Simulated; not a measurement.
# CH2AsNO: basis-set convergence

Aim: see how fast density functionals converge with the basis set for CH2AsNO.

Computed with an electronic-structure code, Gaussian basis. Level: one geometry, several basis sets.

The runs, in order: PBE0-D4/def2-SVP; ωB97M-V/def2-SVP; PBE0-D4/def2-QZVPP; ωB97M-V/def2-QZVPP; the functionals' def2-TZVPP values are taken from earlier runs.

## (1) Structure used throughout

The geometry comes from an earlier relaxation with PBE0-D4 in a triple-zeta def2 set; it is a stationary point.

SMILES `C1=N[AsH]O1`, 6 atoms, charge 0, spin multiplicity 1.

Atoms are counted from 1 here; the program's logs count them from 0.

Bond lengths: C1–N2 1.280 Å, C1–O4 1.346 Å, C1–H5 1.091 Å, N2–As3 1.886 Å, As3–O4 1.885 Å, As3–H6 1.533 Å. Angles: N2–C1–O4 115.9°, N2–C1–H5 126.6°, O4–C1–H5 117.5°, C1–N2–As3 86.7°, N2–As3–O4 72.3°, N2–As3–H6 96.8°, O4–As3–H6 94.6°, C1–O4–As3 84.9°.

Coordinates:

```xyz
6
charge 0, multiplicity 1
C     0.3585   -0.3188   -0.7369
N     0.2061    0.9460   -0.6118
As   -1.0619    0.5519    0.7274
O    -0.3456   -1.0826    0.1193
H     0.9916   -0.8293   -1.4644
H    -0.1067    0.6688    1.9203
```

## (2) PBE0-D4 in def2-SVP

Input file in.yaml:

```yaml
crystal:
  periodic: [false, false, false]
  atoms:
    - {symbol: C, position_ang: [0.358461, -0.318768, -0.736950]}
    - {symbol: N, position_ang: [0.206144, 0.946020, -0.611771]}
    - {symbol: As, position_ang: [-1.061861, 0.551873, 0.727434]}
    - {symbol: O, position_ang: [-0.345633, -1.082617, 0.119263]}
    - {symbol: H, position_ang: [0.991561, -0.829301, -1.464405]}
    - {symbol: H, position_ang: [-0.106673, 0.668794, 1.920330]}
basis:
  gaussian: {orbitals: def2-SVP}
hamiltonian: {xc: pbe0, dispersion: d4}
output: {orbitals: {seedname: orbitals}}
```

Command:

```sh
$ dft run in.yaml --threads 2 --pin off --events-out ev --progress --plain --max-ram 4352MiB
```

Output:

```text
Functional definition: PBE0
  name "PBE0"
  cite "Adamo & Barone, J. Chem. Phys. 110, 6158 (1999) doi:10.1063/1.478522"
  cite "Perdew, Burke & Ernzerhof, Phys. Rev. Lett. 77, 3865 (1996) doi:10.1103/PhysRevLett.77.3865"
  parent pbe
  parameter a = 0.25
  parameter kappa = 0.804
  parameter beta = 0.06672455060314922
  exchange = (1 - a)*pbe_x(kappa = kappa, mu = beta*pi^2/3) + a*exact_x
  correlation = pbe_c(beta = beta)
835 factors; integrals over basis functions are off by at most 1.3e-3 eV
mean field evaluation 1: about -65417.3396 eV, gradient 5.1e1 eV
mean field evaluation 2: about -65405.3228 eV, gradient 8.6e1 eV
mean field evaluation 4: about -65422.8767 eV, gradient 2.1e0 eV
mean field evaluation 8: about -65422.9736 eV, gradient 6.2e-1 eV
mean field evaluation 16: about -65422.9745 eV, gradient 5.3e-5 eV
mean field -65422.97445394 eV, -2404.2499658974 hartree, gradient 5.4e-5 eV, S^2 0.000000; 0 other end points of the search recorded, 0 dependent functions left out
reference -65422.97447312 eV, -2404.2499666023 hartree; 28, 28 occupied and 56, 56 virtual orbitals, 835 factors
Total energy: -65423.08123865 eV, -2404.2538901631 hartree
```

Wall time 1.1 s (2 threads of Arm Neoverse V2, shared host).

## (3) ωB97M-V in def2-SVP

in.yaml: that of step 2 with these lines changed.

```diff
@@ -11,3 +11,3 @@
   gaussian: {orbitals: def2-SVP}
-hamiltonian: {xc: pbe0, dispersion: d4}
+hamiltonian: {xc: {name: wB97M-V}}
 output: {orbitals: {seedname: orbitals}}
```

Launched as before.

Output (excerpt; [...] marks lines left out):

```text
Functional definition: wB97M-V
  name "wB97M-V"
  cite "Mardirossian & Head-Gordon, J. Chem. Phys. 144, 214110 (2016) doi:10.1063/1.4952647"
  cite "Becke, J. Chem. Phys. 107, 8554 (1997) doi:10.1063/1.475007"
  cite "Vydrov & Van Voorhis, J. Chem. Phys. 133, 244103 (2010) doi:10.1063/1.3521275"
  # Of w^i u^j: cxij and so on, Table III.
[...]
  gx(w, u) = 1 - cx + cx01*u + cx10*w
  gss(w, u) = css00 + css04*u^4 + css10*w + css20*w^2 + css43*w^4*u^3
  gos(w, u) = cos00 + cos10*w + (cos20 + cos21*u)*w^2 + (cos60 + cos61*u)*w^6
[...]
      + integral(e_c_pw_mod_opposite_spin*gos(b97_w_opposite, b97_u_opposite)) + vv10(b, c)
835 factors; integrals over basis functions are off by at most 1.3e-3 eV
199 factors; integrals over basis functions are off by at most 6.0e-6 eV
[...]
mean field -65430.64206533 eV, -2404.5317454187 hartree, gradient 5.0e-5 eV, S^2 0.000000; 0 other end points of the search recorded, 0 dependent functions left out
reference -65430.64209581 eV, -2404.5317465388 hartree; 28, 28 occupied and 56, 56 virtual orbitals, 835 factors
Total energy: -65430.64209581 eV, -2404.5317465388 hartree
```

Wall time 4.4 s (2 threads of Arm Neoverse V2, shared host).

## (4) PBE0-D4 in def2-QZVPP

in.yaml: that of step 3 with these lines changed.

```diff
@@ -10,4 +10,4 @@
 basis:
-  gaussian: {orbitals: def2-SVP}
-hamiltonian: {xc: {name: wB97M-V}}
+  gaussian: {orbitals: "def2-QZVPP.json"}
+hamiltonian: {xc: pbe0, dispersion: d4}
 output: {orbitals: {seedname: orbitals}}
```

Same command.

Output:

```text
Functional definition: PBE0
  name "PBE0"
  cite "Adamo & Barone, J. Chem. Phys. 110, 6158 (1999) doi:10.1063/1.478522"
  cite "Perdew, Burke & Ernzerhof, Phys. Rev. Lett. 77, 3865 (1996) doi:10.1103/PhysRevLett.77.3865"
  parent pbe
  parameter a = 0.25
  parameter kappa = 0.804
  parameter beta = 0.06672455060314922
  exchange = (1 - a)*pbe_x(kappa = kappa, mu = beta*pi^2/3) + a*exact_x
  correlation = pbe_c(beta = beta)
1204 factors; their error is unknown
mean field evaluation 1: about -65429.8550 eV, gradient 6.3e1 eV
mean field evaluation 2: about -65404.8334 eV, gradient 1.2e2 eV
mean field evaluation 4: about -65437.5030 eV, gradient 3.5e0 eV
mean field evaluation 8: about -65437.5152 eV, gradient 4.6e-2 eV
mean field evaluation 16: about -65437.6534 eV, gradient 6.0e-5 eV
mean field -65437.65335841 eV, -2404.7894056872 hartree, gradient 6.0e-5 eV, S^2 0.000000; 0 other end points of the search recorded, 0 dependent functions left out
reference -65437.65338727 eV, -2404.7894067478 hartree; 28, 28 occupied and 292, 292 virtual orbitals, 1204 factors
Total energy: -65437.76015280 eV, -2404.7933303087 hartree
```

Wall time 5.5 s (2 threads of Arm Neoverse V2, shared host); peak memory 0.84 GiB.

## (5) ωB97M-V in def2-QZVPP

in.yaml: that of step 4 with these lines changed.

```diff
@@ -11,3 +11,3 @@
   gaussian: {orbitals: "def2-QZVPP.json"}
-hamiltonian: {xc: pbe0, dispersion: d4}
+hamiltonian: {xc: {name: wB97M-V}}
 output: {orbitals: {seedname: orbitals}}
```

Launched as before.

Output (excerpt; [...] marks lines left out):

```text
Functional definition: wB97M-V
  name "wB97M-V"
  cite "Mardirossian & Head-Gordon, J. Chem. Phys. 144, 214110 (2016) doi:10.1063/1.4952647"
  cite "Becke, J. Chem. Phys. 107, 8554 (1997) doi:10.1063/1.475007"
  cite "Vydrov & Van Voorhis, J. Chem. Phys. 133, 244103 (2010) doi:10.1063/1.3521275"
  # Of w^i u^j: cxij and so on, Table III.
[...]
  gx(w, u) = 1 - cx + cx01*u + cx10*w
  gss(w, u) = css00 + css04*u^4 + css10*w + css20*w^2 + css43*w^4*u^3
  gos(w, u) = cos00 + cos10*w + (cos20 + cos21*u)*w^2 + (cos60 + cos61*u)*w^6
[...]
      + integral(e_c_pw_mod_opposite_spin*gos(b97_w_opposite, b97_u_opposite)) + vv10(b, c)
1167 factors; their error is unknown
247 factors; integrals over basis functions are off by at most 8.2e-6 eV
[...]
mean field -65445.40603825 eV, -2405.0743114164 hartree, gradient 6.6e-5 eV, S^2 0.000000; 0 other end points of the search recorded, 0 dependent functions left out
reference -65445.40608483 eV, -2405.0743131279 hartree; 28, 28 occupied and 292, 292 virtual orbitals, 1167 factors
Total energy: -65445.40608483 eV, -2405.0743131279 hartree
```

Run time: 14 s. Hardware: 2 threads of Arm Neoverse V2, shared host; peak memory 1 GiB.

## (6) Functionals by basis

The def2-TZVPP values come from earlier runs at the same geometry.

```tsv
functional	basis	functions	energy (eV)	from the largest (eV)	HOMO (eV)	LUMO (eV)
PBE0-D4	def2-SVP	84	-65423.0812	14.679	-7.81	-1.68
PBE0-D4	def2-TZVPP	169	-65436.1883	1.572	-7.91	-1.83
PBE0-D4	def2-QZVPP	320	-65437.7602	0.000	-7.95	-1.93
ωB97M-V	def2-SVP	84	-65430.6421	14.764	-10.01	0.46
ωB97M-V	def2-TZVPP	169	-65443.8822	1.524	-10.12	0.22
ωB97M-V	def2-QZVPP	320	-65445.4061	0.000	-10.16	0.02
```

## (7) Summary of results

| quantity | value |
| --- | --- |
| PBE0-D4: double and triple zeta above quadruple | 14.68, 1.57 eV |
| ωB97M-V: double and triple zeta above quadruple | 14.76, 1.52 eV |

What this shows: PBE0-D4 gains 13.11 eV from double to triple zeta, then 1.57 eV more. Total energies overstate the basis error of differences, where much of it tends to cancel.

For PBE0-D4 the largest set took about 5 times as long as the smallest (5.5 s against 1.1 s).
